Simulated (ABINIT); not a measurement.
Write the native input for ABINIT 10.8.3 (patched build) that does the following.

```
Task                        : relaxation of cell and atoms
Functional                  : PBEsol
Potentials or basis         : PseudoDojo NC SR PBEsol v0.4.1 standard
Cutoff                      : 1143 eV
k mesh                      : 7 × 7 × 7
Occupations                 : fermi-dirac, width 0.05 eV
Spin                        : no spin polarisation
Cell freedom (optcell)      : 2
Cutoff smearing ecutsm (Ha) : 0.5
Optimiser (ionmov)          : 22
Force stop (Ha/bohr)        : 0.0001
```

Crystal: TiNbC2.

```
Nb Ti C
1.0
     1.56522    0.90368    5.09669
    -1.56522    0.90368    5.09669
     0.00000   -1.80736    5.09669
Nb Ti C
1 1 2
Direct
  0.00000 0.00000 0.00000
  0.50000 0.50000 0.50000
  0.24757 0.24757 0.24757
  0.75243 0.75243 0.75243
```

The cell comes from a database or a generator and needn't be the stable form of this composition.

These files were run (other wordings do the same):

run.abi

```
# Pseudopotentials
pp_dirpath "./"
pseudos "Nb.upf, Ti.upf, C.upf"

# Structure
acell 3*1.0
rprim
     2.9578330898     1.7077057307     9.6313570188
    -2.9578330898     1.7077057307     9.6313570188
     0.0000000000    -3.4154114613     9.6313570188
ntypat 3
znucl 41 22 6
natom 4
typat 1 2 3 3
xcart
     0.0000000000     0.0000000000     0.0000000000
     0.0000000000     0.0000000000     7.6450419666
     0.0000000000     0.0000000000     3.7853477312
     0.0000000000     0.0000000000    11.5047362020 Angstrom
chkprim 0
chksymtnons 0
tolsym 1.0e-6

# Plane-wave basis
ecut 1142.878222 eV

# k points
kptopt 1
ngkpt 7 7 7
nshiftk 1
shiftk 0.0 0.0 0.0

# Exchange and correlation
ixc -116133

# Bands and occupations
nband 21
occopt 3
tsmear 0.05 eV

# SCF cycle
nstep 100
tolvrs 1.0e-10

# Output
iomode 3
prtwf 0
prtden 0
prteig 0
prtebands 0
enunit 1

# Relaxation
ionmov 22
ntime 60
tolmxf 0.0001
optcell 2
dilatmx 1.08
ecutsm 0.5
```

Potentials or basis: PseudoDojo NC SR PBEsol v0.4.1 standard.

Command:

```bash
$ mpirun --bind-to none -np 4 abinit run.abi > log 2>&1
```

It gave:

| Item | Value |
| --- | --- |
| Relaxed volume | 10.48 Å³/atom |
| Relaxed cell | a = 5.345 Å, b = 5.345 Å, c = 5.345 Å, α = 33.72°, β = 33.72°, γ = 33.72° |
| Space group after relaxing (to 0.05 Å) | R-3m (No. 166) |
| Energy gained by relaxing | 9.5 meV/atom |
| Ionic steps | 6 |
| Pressure after relaxing | 0.0 GPa |
| Band gap on the k mesh | none (metal or under the smearing width) |
| Valence electrons inside the program's atomic spheres | Nb 9.41; Ti 9.55; C 3.96 |

Wall time 12 min on 4 MPI ranks on Arm Neoverse V2 (shared host), peak memory 0.8 GiB a rank.
